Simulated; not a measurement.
# C2H5F3Sn: single points with varied inputs

Aim: run C2H5F3Sn under a spread of inputs, and see what each costs and gives.

Program: an electronic-structure code, Gaussian basis. Level of theory: the settings change from run to run. These are calculated values, not measurements.

## 1. The geometry

An earlier PBE0-D4 in a triple-zeta def2 set relaxation fixed the geometry. Sn takes a core potential in def2 sets; no spin-orbit term is included.

11 atoms, charge 0, spin multiplicity 1.

Atoms are counted from 1 here; the program's logs count them from 0.

Bond lengths: C1–C2 1.521 Å, C1–H7 1.093 Å, C1–H8 1.091 Å, C1–H9 1.091 Å, C2–Sn3 2.122 Å, C2–H10 1.091 Å, C2–H11 1.091 Å, Sn3–F4 1.902 Å, Sn3–F5 1.900 Å, Sn3–F6 1.902 Å. Angles: C2–C1–H7 109.7°, C2–C1–H8 111.9°, C2–C1–H9 111.9°, H7–C1–H8 107.6°, H7–C1–H9 107.6°, H8–C1–H9 108.0°, C1–C2–Sn3 112.4°, C1–C2–H10 112.5°, C1–C2–H11 112.5°, Sn3–C2–H10 105.6°, Sn3–C2–H11 105.5°, H10–C2–H11 107.8°, C2–Sn3–F4 113.7°, C2–Sn3–F5 115.8°, C2–Sn3–F6 113.6°, F4–Sn3–F5 104.3°, F4–Sn3–F6 103.9°, F5–Sn3–F6 104.3°.

As a file:

```csv
atom,x (Å),y (Å),z (Å)
C1,0.06667,-1.14334,1.04258
C2,0.60205,-0.55267,-0.25274
Sn3,-0.35702,1.26812,-0.77025
F4,-2.23460,1.09970,-1.02196
F5,0.25611,2.10094,-2.36472
F6,-0.19312,2.61963,0.55786
H7,0.59079,-2.07588,1.26651
H8,-0.99853,-1.37139,0.97634
H9,0.21471,-0.47023,1.88876
H10,0.45239,-1.21552,-1.10680
H11,1.66605,-0.31646,-0.19507
```

## 2. wPBEh/def2-mTZVPP

Set apart from the defaults: charge +1, multiplicity 2, restricted open-shell orbitals, a point charge of 0.50 e beside it.

File in.yaml:

```yaml
crystal:
  periodic: [false, false, false]
  atoms:
    - {symbol: C, position_ang: [0.066665, -1.143336, 1.042584]}
    - {symbol: C, position_ang: [0.602049, -0.552669, -0.252744]}
    - {symbol: Sn, position_ang: [-0.357016, 1.268120, -0.770253]}
    - {symbol: F, position_ang: [-2.234599, 1.099702, -1.021962]}
    - {symbol: F, position_ang: [0.256111, 2.100939, -2.364725]}
    - {symbol: F, position_ang: [-0.193116, 2.619625, 0.557857]}
    - {symbol: H, position_ang: [0.590794, -2.075878, 1.266509]}
    - {symbol: H, position_ang: [-0.998532, -1.371392, 0.976344]}
    - {symbol: H, position_ang: [0.214705, -0.470227, 1.888759]}
    - {symbol: H, position_ang: [0.452391, -1.215523, -1.106796]}
    - {symbol: H, position_ang: [1.666048, -0.316460, -0.195071]}
basis:
  gaussian: {orbitals: def2-mTZVPP, point_charges: [{charge: 0.50, position_ang: [5.877, 0.302, 0.849]}]}
total_charge: 1
magnetization: {spin_polarized: false, initial_magnetization: 1}
hamiltonian: {xc: {name: wPBEh}}
```

Launch:

```
dft run in.yaml --threads 4 --pin off --events-out ev --progress --plain --max-ram 11315MiB
```

Log:

```text
Functional definition: wPBEh
  name "wPBEh"
  cite "Heyd, Scuseria & Ernzerhof, J. Chem. Phys. 118, 8207 (2003) doi:10.1063/1.1564060"
  cite "Krukau, Vydrov, Izmaylov & Scuseria, J. Chem. Phys. 125, 224106 (2006) doi:10.1063/1.2404663"
  cite "Heyd & Scuseria, J. Chem. Phys. 120, 7274 (2004) doi:10.1063/1.1668634"
  cite "Ernzerhof & Perdew, J. Chem. Phys. 109, 3313 (1998) doi:10.1063/1.476928"
  cite "Perdew, Burke & Ernzerhof, Phys. Rev. Lett. 77, 3865 (1996) doi:10.1103/PhysRevLett.77.3865"
  parent pbe
  parameter a = 0.25
  parameter omega = 0.11/bohr
  exchange = wpbe_x - a*pbe_x_sr(omega) + a*exact_x_sr(omega)
  correlation = pbe_c
1575 factors; their error is unknown
102 factors; integrals over basis functions are off by at most 2.6e-7 eV
mean field evaluation 1: about -16104.3991 eV, gradient 1.1e2 eV
mean field evaluation 2: about -16040.4465 eV, gradient 2.2e2 eV
mean field evaluation 4: about -16121.8095 eV, gradient 1.5e1 eV
mean field evaluation 8: about -16122.3942 eV, gradient 5.0e-1 eV
mean field evaluation 16: about -16122.4868 eV, gradient 2.0e-3 eV
mean field evaluation 32: about -16122.1189 eV, gradient 2.0e0 eV
mean field evaluation 64: about -16120.2984 eV, gradient 8.0e0 eV
mean field -16122.48677601 eV, -592.4904608043 hartree, gradient 5.1e-5 eV, S^2 0.750000; 4 other end points of the search recorded, 0 dependent functions left out
reference -16122.48681696 eV, -592.4904623092 hartree; 33, 32 occupied and 138, 139 virtual orbitals, 1575 factors
Total energy: -16122.48681696 eV, -592.4904623092 hartree
```

Run time: 11 s. Hardware: 4 threads of Arm Neoverse V1, shared host.

## 3. B97/x2c-TZVPPall

Options: charge -1, multiplicity 2, a grid of angular degree 23.

Edit in.yaml of step 2 so:

```diff
@@ -15,5 +15,6 @@
 basis:
-  gaussian: {orbitals: def2-mTZVPP, point_charges: [{charge: 0.50, position_ang: [5.877, 0.302, 0.849]}]}
-total_charge: 1
-magnetization: {spin_polarized: false, initial_magnetization: 1}
-hamiltonian: {xc: {name: wPBEh}}
+  gaussian: {orbitals: x2c-TZVPPall, final_grid: {core_spheres: 8, valence_spheres: 7, degree: 23}}
+total_charge: -1
+magnetization: {spin_polarized: true, initial_magnetization: 1}
+hamiltonian: {xc: {name: B97}}
+output: {forces: true}
```

Same command.

Log, cut to the lines that bear on the results:

```text
Functional definition: B97
  name "B97"
  cite "Becke, J. Chem. Phys. 107, 8554 (1997) doi:10.1063/1.475007"
[...]
      + integral(e_c_pw_opposite_spin*poly(b97_u_opposite, cos0, cos1, cos2))
1764 factors; their error is unknown
[...]
mean field -178389.76872505 eV, -6555.7030837176 hartree, gradient 5.3e-5 eV, S^2 0.752078; 0 other end points of the search recorded, 0 dependent functions left out
[...]
reference -178389.76875490 eV, -6555.7030848144 hartree; 48, 47 occupied and 237, 238 virtual orbitals, 1764 factors
Total energy: -178389.76875490 eV, -6555.7030848144 hartree
Relativity: scalar
Atom 0 at     0.066665    -1.143336     1.042584 Å, force     0.296644    -0.446178     0.045739 eV/Å
Atom 1 at     0.602049    -0.552669    -0.252744 Å, force     0.908235    -1.572719     0.345210 eV/Å
Atom 2 at    -0.357016     1.268120    -0.770253 Å, force     0.249341    -0.437676     0.089082 eV/Å
Atom 3 at    -2.234599     1.099702    -1.021962 Å, force    -2.849695    -0.400983    -0.348421 eV/Å
Atom 4 at     0.256111     2.100939    -2.364725 Å, force     1.052842     1.167355    -2.482172 eV/Å
Atom 5 at    -0.193116     2.619625     0.557857 Å, force     0.327235     1.960315     2.105436 eV/Å
Atom 6 at     0.590794    -2.075878     1.266509 Å, force    -0.060671    -0.161480     0.239666 eV/Å
Atom 7 at    -0.998532    -1.371392     0.976344 Å, force    -0.170115     0.041519    -0.019339 eV/Å
Atom 8 at     0.214705    -0.470227     1.888759 Å, force    -0.024601     0.149060     0.089904 eV/Å
Atom 9 at     0.452391    -1.215523    -1.106796 Å, force     0.011110    -0.241282    -0.126378 eV/Å
Atom 10 at     1.666048    -0.316460    -0.195071 Å, force     0.259674    -0.057930     0.061272 eV/Å
Dipole moment:     0.261921    -0.567867     0.211654 e Å
```

It took 14 s on 4 threads of Arm Neoverse V1, shared host; peak memory 1.4 GiB.

Largest force 2.938 eV/Å, ⟨S²⟩ 0.752.

## 4. BLYP/def2-mTZVPP

Edit in.yaml of step 3 so:

```diff
@@ -15,6 +15,4 @@
 basis:
-  gaussian: {orbitals: x2c-TZVPPall, final_grid: {core_spheres: 8, valence_spheres: 7, degree: 23}}
-total_charge: -1
-magnetization: {spin_polarized: true, initial_magnetization: 1}
-hamiltonian: {xc: {name: B97}}
+  gaussian: {orbitals: def2-mTZVPP}
+hamiltonian: {xc: {name: BLYP}}
 output: {forces: true}
```

Launched as before.

Log, cut to the lines that bear on the results:

```text
Functional definition: BLYP
  name "BLYP"
  cite "Becke, Phys. Rev. A 38, 3098 (1988) doi:10.1103/PhysRevA.38.3098"
  cite "Lee, Yang & Parr, Phys. Rev. B 37, 785 (1988) doi:10.1103/PhysRevB.37.785"
[...]
1491 factors; their error is unknown
[...]
mean field -16141.47072839 eV, -593.1881081866 hartree, gradient 1.9e-5 eV, S^2 0.000000; 0 other end points of the search recorded, 0 dependent functions left out
[...]
reference -16141.47113263 eV, -593.1881230420 hartree; 33, 33 occupied and 138, 138 virtual orbitals, 1491 factors
Total energy: -16141.47113263 eV, -593.1881230420 hartree
Atom 0 at     0.066665    -1.143336     1.042584 Å, force    -0.081660    -0.102966     0.209862 eV/Å
Atom 1 at     0.602049    -0.552669    -0.252744 Å, force     0.343667    -0.388151    -0.074465 eV/Å
Atom 2 at    -0.357016     1.268120    -0.770253 Å, force     0.459414    -0.784831     0.160850 eV/Å
Atom 3 at    -2.234599     1.099702    -1.021962 Å, force    -1.470799    -0.147220    -0.193586 eV/Å
Atom 4 at     0.256111     2.100939    -2.364725 Å, force     0.498467     0.642976    -1.262942 eV/Å
Atom 5 at    -0.193116     2.619625     0.557857 Å, force     0.136005     1.049178     1.048794 eV/Å
Atom 6 at     0.590794    -2.075878     1.266509 Å, force     0.108616    -0.206970     0.059808 eV/Å
Atom 7 at    -0.998532    -1.371392     0.976344 Å, force    -0.221140    -0.067778     0.011552 eV/Å
Atom 8 at     0.214705    -0.470227     1.888759 Å, force     0.027269     0.116444     0.198087 eV/Å
Atom 9 at     0.452391    -1.215523    -1.106796 Å, force    -0.016122    -0.141349    -0.166190 eV/Å
Atom 10 at     1.666048    -0.316460    -0.195071 Å, force     0.216282     0.030667     0.008230 eV/Å
Dipole moment:     0.446652    -0.890863     0.282313 e Å
```

Wall time 2.2 s (4 threads of Arm Neoverse V1, shared host).

Largest force 1.502 eV/Å, dipole 4.98 D.

## 5. B97/def2-SVP

Options: multiplicity 3, restricted open-shell orbitals.

Edit in.yaml of step 4 so:

```diff
@@ -15,4 +15,5 @@
 basis:
-  gaussian: {orbitals: def2-mTZVPP}
-hamiltonian: {xc: {name: BLYP}}
+  gaussian: {orbitals: def2-SVP}
+magnetization: {spin_polarized: false, initial_magnetization: 2}
+hamiltonian: {xc: {name: B97}}
 output: {forces: true}
```

Launched as before.

Log, cut to the lines that bear on the results:

```text
Functional definition: B97
  name "B97"
  cite "Becke, J. Chem. Phys. 107, 8554 (1997) doi:10.1063/1.475007"
[...]
      + integral(e_c_pw_opposite_spin*poly(b97_u_opposite, cos0, cos1, cos2))
1271 factors; integrals over basis functions are off by at most 1.6e-3 eV
[...]
mean field -16123.28888096 eV, -592.5199376177 hartree, gradient 2.1e-5 eV, S^2 2.000000; 4 other end points of the search recorded, 0 dependent functions left out
[...]
reference -16123.28891158 eV, -592.5199387428 hartree; 34, 32 occupied and 87, 89 virtual orbitals, 1271 factors
Total energy: -16123.28891158 eV, -592.5199387428 hartree
Atom 0 at     0.066665    -1.143336     1.042584 Å, force    -0.325871     1.155529    -0.709204 eV/Å
Atom 1 at     0.602049    -0.552669    -0.252744 Å, force     2.695312    -6.135433     2.464583 eV/Å
Atom 2 at    -0.357016     1.268120    -0.770253 Å, force    -1.308133     2.608286    -0.833005 eV/Å
Atom 3 at    -2.234599     1.099702    -1.021962 Å, force    -2.639900    -0.658683    -0.254119 eV/Å
Atom 4 at     0.256111     2.100939    -2.364725 Å, force     1.155966     0.924173    -2.380222 eV/Å
Atom 5 at    -0.193116     2.619625     0.557857 Å, force     0.453011     1.636918     2.132180 eV/Å
Atom 6 at     0.590794    -2.075878     1.266509 Å, force     0.357992    -0.505449     0.022945 eV/Å
Atom 7 at    -0.998532    -1.371392     0.976344 Å, force    -0.417111    -0.192940    -0.044741 eV/Å
Atom 8 at     0.214705    -0.470227     1.888759 Å, force     0.144471     0.224265     0.377340 eV/Å
Atom 9 at     0.452391    -1.215523    -1.106796 Å, force    -0.521359     0.128272    -0.736124 eV/Å
Atom 10 at     1.666048    -0.316460    -0.195071 Å, force     0.405623     0.815062    -0.039633 eV/Å
Dipole moment:     0.562681    -1.229052     0.462214 e Å
```

Run time: 14 s. Hardware: 4 threads of Arm Neoverse V1, shared host; peak memory 0.67 GiB.

Largest force 7.140 eV/Å, dipole 6.86 D.

## 6. B97/ANO-RCC-VTZP

Set apart from the defaults: high accuracy.

Edit in.yaml of step 5 so:

```diff
@@ -15,5 +15,4 @@
 basis:
-  gaussian: {orbitals: def2-SVP}
-magnetization: {spin_polarized: false, initial_magnetization: 2}
+  gaussian: {orbitals: ANO-RCC-VTZP}
 hamiltonian: {xc: {name: B97}}
-output: {forces: true}
+accuracy: high
```

Launched as before.

Log, cut to the lines that bear on the results:

```text
Functional definition: B97
  name "B97"
  cite "Becke, J. Chem. Phys. 107, 8554 (1997) doi:10.1063/1.475007"
[...]
      + integral(e_c_pw_opposite_spin*poly(b97_u_opposite, cos0, cos1, cos2))
5536 factors; integrals over basis functions are off by at most 4.9e-9 eV
[...]
mean field -178386.52360073 eV, -6555.5838275983 hartree, gradient 9.3e-8 eV, S^2 0.000000; 0 other end points of the search recorded, 0 dependent functions left out
reference -178386.52360695 eV, -6555.5838278270 hartree; 47, 47 occupied and 241, 241 virtual orbitals, 5536 factors
Total energy: -178386.52360695 eV, -6555.5838278270 hartree
Relativity: scalar
```

Run time: 2.9 min. Hardware: 4 threads of Arm Neoverse V1, shared host; peak memory 3.8 GiB.

## 7. wB97X-V/def2-mTZVPP

Set apart from the defaults: atoms shaken by 0.15 Å, the search for lower states set to full.

File in.yaml:

```yaml
crystal:
  periodic: [false, false, false]
  atoms:
    - {symbol: C, position_ang: [0.226637, -1.310301, 0.894684]}
    - {symbol: C, position_ang: [0.572725, -0.603451, -0.280411]}
    - {symbol: Sn, position_ang: [-0.269515, 1.154078, -0.964786]}
    - {symbol: F, position_ang: [-2.322075, 1.127846, -0.967244]}
    - {symbol: F, position_ang: [0.387400, 2.147852, -2.225265]}
    - {symbol: F, position_ang: [-0.110081, 2.774232, 0.827185]}
    - {symbol: H, position_ang: [0.516167, -1.874651, 1.279200]}
    - {symbol: H, position_ang: [-0.790195, -1.118837, 1.168859]}
    - {symbol: H, position_ang: [0.136887, -0.379008, 1.872036]}
    - {symbol: H, position_ang: [0.406323, -1.292241, -1.309630]}
    - {symbol: H, position_ang: [1.772592, 0.002337, -0.549002]}
basis:
  gaussian: {orbitals: def2-mTZVPP}
hamiltonian: {xc: {name: wB97X-V}}
scf: {lower_state_search: full}
```

The command is unchanged.

Log, cut to the lines that bear on the results:

```text
Functional definition: wB97X-V
  name "wB97X-V"
  cite "Mardirossian & Head-Gordon, Phys. Chem. Chem. Phys. 16, 9904 (2014) doi:10.1039/C3CP54374A"
  cite "Becke, J. Chem. Phys. 107, 8554 (1997) doi:10.1063/1.475007"
  cite "Vydrov & Van Voorhis, J. Chem. Phys. 133, 244103 (2010) doi:10.1063/1.3521275"
[...]
      + integral(e_c_pw_opposite_spin*poly(b97_u_opposite, cos0, cos1)) + vv10(b, c)
1505 factors; their error is unknown
385 factors; integrals over basis functions are off by at most 7.5e-6 eV
[...]
mean field -16130.76024454 eV, -592.7945051648 hartree, gradient 5.2e-5 eV, S^2 0.000000; 0 other end points of the search recorded, 0 dependent functions left out
reference -16130.76024200 eV, -592.7945050714 hartree; 33, 33 occupied and 138, 138 virtual orbitals, 1505 factors
Total energy: -16130.76024200 eV, -592.7945050714 hartree
```

Run time: 8.5 s. Hardware: 4 threads of Arm Neoverse V1, shared host.

## 8. r2SCANh/def2-mTZVPP

This run has D3(BJ) dispersion, high accuracy.

File in.yaml:

```yaml
crystal:
  periodic: [false, false, false]
  atoms:
    - {symbol: C, position_ang: [0.066665, -1.143336, 1.042584]}
    - {symbol: C, position_ang: [0.602049, -0.552669, -0.252744]}
    - {symbol: Sn, position_ang: [-0.357016, 1.268120, -0.770253]}
    - {symbol: F, position_ang: [-2.234599, 1.099702, -1.021962]}
    - {symbol: F, position_ang: [0.256111, 2.100939, -2.364725]}
    - {symbol: F, position_ang: [-0.193116, 2.619625, 0.557857]}
    - {symbol: H, position_ang: [0.590794, -2.075878, 1.266509]}
    - {symbol: H, position_ang: [-0.998532, -1.371392, 0.976344]}
    - {symbol: H, position_ang: [0.214705, -0.470227, 1.888759]}
    - {symbol: H, position_ang: [0.452391, -1.215523, -1.106796]}
    - {symbol: H, position_ang: [1.666048, -0.316460, -0.195071]}
basis:
  gaussian: {orbitals: def2-mTZVPP}
hamiltonian: {xc: {name: r2SCANh}, dispersion: d3bj}
accuracy: high
output: {forces: true}
```

The command is unchanged.

Log, cut to the lines that bear on the results:

```text
Warning: the engine holds no damping parameters fitted to this dispersion correction and functional, so the run takes those fitted to r2scanh beside the three-body term, which d3bj leaves out (hamiltonian.dispersion, under Limitations)
Functional definition: r2SCANh
  name "r2SCANh"
  cite "Bursch, Neugebauer, Ehlert & Grimme, J. Chem. Phys. 156, 134105 (2022) doi:10.1063/5.0086040"
  cite "Furness, Kaplan, Ning, Perdew & Sun, J. Phys. Chem. Lett. 11, 8208 (2020) doi:10.1021/acs.jpclett.0c02405"
  cite "Furness, Kaplan, Ning, Perdew & Sun, J. Phys. Chem. Lett. 11, 9248 (2020) doi:10.1021/acs.jpclett.0c03077"
  parent r2scan
[...]
3662 factors; integrals over basis functions are off by at most 1.6e-8 eV
[...]
mean field -16141.39139897 eV, -593.1851928841 hartree, gradient 1.2e-8 eV, S^2 0.000000; 0 other end points of the search recorded, 0 dependent functions left out
[...]
reference -16141.39140033 eV, -593.1851929342 hartree; 33, 33 occupied and 138, 138 virtual orbitals, 3662 factors
[...]
Atom 0 at     0.066665    -1.143336     1.042584 Å, force    -0.048072    -0.033128     0.096050 eV/Å
Atom 1 at     0.602049    -0.552669    -0.252744 Å, force     0.108659    -0.071817    -0.073420 eV/Å
Atom 2 at    -0.357016     1.268120    -0.770253 Å, force     0.150786    -0.292620     0.088370 eV/Å
Atom 3 at    -2.234599     1.099702    -1.021962 Å, force    -0.399260    -0.038986    -0.048869 eV/Å
Atom 4 at     0.256111     2.100939    -2.364725 Å, force     0.134592     0.176609    -0.343852 eV/Å
Atom 5 at    -0.193116     2.619625     0.557857 Å, force     0.033340     0.283349     0.285614 eV/Å
Atom 6 at     0.590794    -2.075878     1.266509 Å, force    -0.013555     0.031515    -0.013215 eV/Å
Atom 7 at    -0.998532    -1.371392     0.976344 Å, force     0.027211     0.004049    -0.000363 eV/Å
Atom 8 at     0.214705    -0.470227     1.888759 Å, force    -0.000940    -0.016796    -0.021656 eV/Å
Atom 9 at     0.452391    -1.215523    -1.106796 Å, force     0.012394    -0.014533     0.022423 eV/Å
Atom 10 at     1.666048    -0.316460    -0.195071 Å, force    -0.005153    -0.027643     0.008919 eV/Å
Dipole moment:     0.456296    -0.907978     0.286273 e Å
```

Wall time 18 s (4 threads of Arm Neoverse V1, shared host); peak memory 1.1 GiB.

Largest force 0.409 eV/Å, dipole 5.07 D.

## 9. RPBE/def2-mTZVP

Set apart from the defaults: atoms shaken by 0.08 Å, a grid of angular degree 23, D4 dispersion.

File in.yaml:

```yaml
crystal:
  periodic: [false, false, false]
  atoms:
    - {symbol: C, position_ang: [0.065519, -1.214172, 1.101954]}
    - {symbol: C, position_ang: [0.420349, -0.444498, -0.321840]}
    - {symbol: Sn, position_ang: [-0.339351, 1.303463, -0.681380]}
    - {symbol: F, position_ang: [-2.230169, 1.102935, -1.025634]}
    - {symbol: F, position_ang: [0.281625, 2.018851, -2.461988]}
    - {symbol: F, position_ang: [-0.052999, 2.547889, 0.614538]}
    - {symbol: H, position_ang: [0.713782, -1.918395, 1.181372]}
    - {symbol: H, position_ang: [-0.985252, -1.257403, 0.884078]}
    - {symbol: H, position_ang: [0.308468, -0.449925, 1.772741]}
    - {symbol: H, position_ang: [0.420923, -1.172243, -1.219009]}
    - {symbol: H, position_ang: [1.621898, -0.248574, -0.382070]}
basis:
  gaussian: {orbitals: def2-mTZVP, final_grid: {core_spheres: 8, valence_spheres: 7, degree: 23}}
hamiltonian: {xc: {name: RPBE}, dispersion: d4}
output: {forces: true}
```

Same command.

Log, cut to the lines that bear on the results:

```text
Functional definition: RPBE
  name "RPBE"
  cite "Hammer, Hansen & Nørskov, Phys. Rev. B 59, 7413 (1999) doi:10.1103/PhysRevB.59.7413"
  cite "Perdew, Burke & Ernzerhof, Phys. Rev. Lett. 77, 3865 (1996) doi:10.1103/PhysRevLett.77.3865"
[...]
1394 factors; their error is unknown
[...]
mean field -16143.04098547 eV, -593.2458140699 hartree, gradient 2.3e-5 eV, S^2 0.000000; 0 other end points of the search recorded, 0 dependent functions left out
[...]
reference -16143.04103776 eV, -593.2458159915 hartree; 33, 33 occupied and 113, 113 virtual orbitals, 1394 factors
Total energy: -16143.81272617 eV, -593.2741750174 hartree
Atom 0 at     0.065519    -1.214172     1.101954 Å, force    -3.118967     6.502627    -4.334956 eV/Å
Atom 1 at     0.420349    -0.444498    -0.321840 Å, force     5.374684    -4.972286     0.118798 eV/Å
Atom 2 at    -0.339351     1.303463    -0.681380 Å, force    -1.496368     0.660972    -4.651481 eV/Å
Atom 3 at    -2.230169     1.102935    -1.025634 Å, force    -0.748587     0.159408     0.070736 eV/Å
Atom 4 at     0.281625     2.018851    -2.461988 Å, force    -0.194595    -0.179324     0.969738 eV/Å
Atom 5 at    -0.052999     2.547889     0.614538 Å, force     0.524720     2.811655     2.717144 eV/Å
Atom 6 at     0.713782    -1.918395     1.181372 Å, force     3.448462    -5.516457     0.559932 eV/Å
Atom 7 at    -0.985252    -1.257403     0.884078 Å, force    -0.799893    -1.368736     1.087707 eV/Å
Atom 8 at     0.308468    -0.449925     1.772741 Å, force    -0.034361     1.106186     1.871383 eV/Å
Atom 9 at     0.420923    -1.172243    -1.219009 Å, force    -0.778641     0.977884     1.076382 eV/Å
Atom 10 at     1.621898    -0.248574    -0.382070 Å, force    -2.176452    -0.181929     0.514618 eV/Å
Dipole moment:     0.449835    -0.748419     0.500701 e Å
```

Run time: 1.2 s. Hardware: 4 threads of Arm Neoverse V1, shared host.

Largest force 8.415 eV/Å, dipole 4.83 D.

## 10. All runs side by side

```csv
level,charge,multiplicity,geometry,functions,energy (eV),time
wPBEh/def2-mTZVPP,1,2,"relaxed, point charge",171,-16122.487,11 s
B97/x2c-TZVPPall,-1,2,relaxed,285,-178389.769,14 s
BLYP/def2-mTZVPP,0,1,relaxed,171,-16141.471,2.2 s
B97/def2-SVP,0,3,relaxed,121,-16123.289,14 s
B97/ANO-RCC-VTZP,0,1,relaxed,288,-178386.524,2.9 min
wB97X-V/def2-mTZVPP,0,1,shaken,171,-16130.760,8.5 s
r2SCANh/def2-mTZVPP,0,1,relaxed,171,-16141.455,18 s
RPBE/def2-mTZVP,0,1,shaken,146,-16143.813,1.2 s
```

## 11. Outcome

| quantity | value |
| --- | --- |
| runs | 8 |
| quickest | RPBE/def2-mTZVP, 1.2 s |
| slowest | B97/ANO-RCC-VTZP, 2.9 min |
| spread of total energies, same state and geometry | 162245.1 eV |
| dipole, same state and geometry | 4.98 to 5.07 D |

B97/ANO-RCC-VTZP took 140 times as long as RPBE/def2-mTZVP. The jobs differ in tasks and options as well as level. Total energies at one charge and spin differ by 162245 eV between levels, so only differences within one level mean anything. Some of these runs are scalar-relativistic and others not, which shifts the totals of all-electron atoms past neon by several eV an atom and more; core potentials, where a basis has them, take the core out of the total altogether. At the PBE0-D4/def2-TZVP geometry and in the same state, the sound runs without point charges leave forces up to 1.50 eV/Å (BLYP/def2-mTZVPP), against 8.4 eV/Å where the atoms were moved.
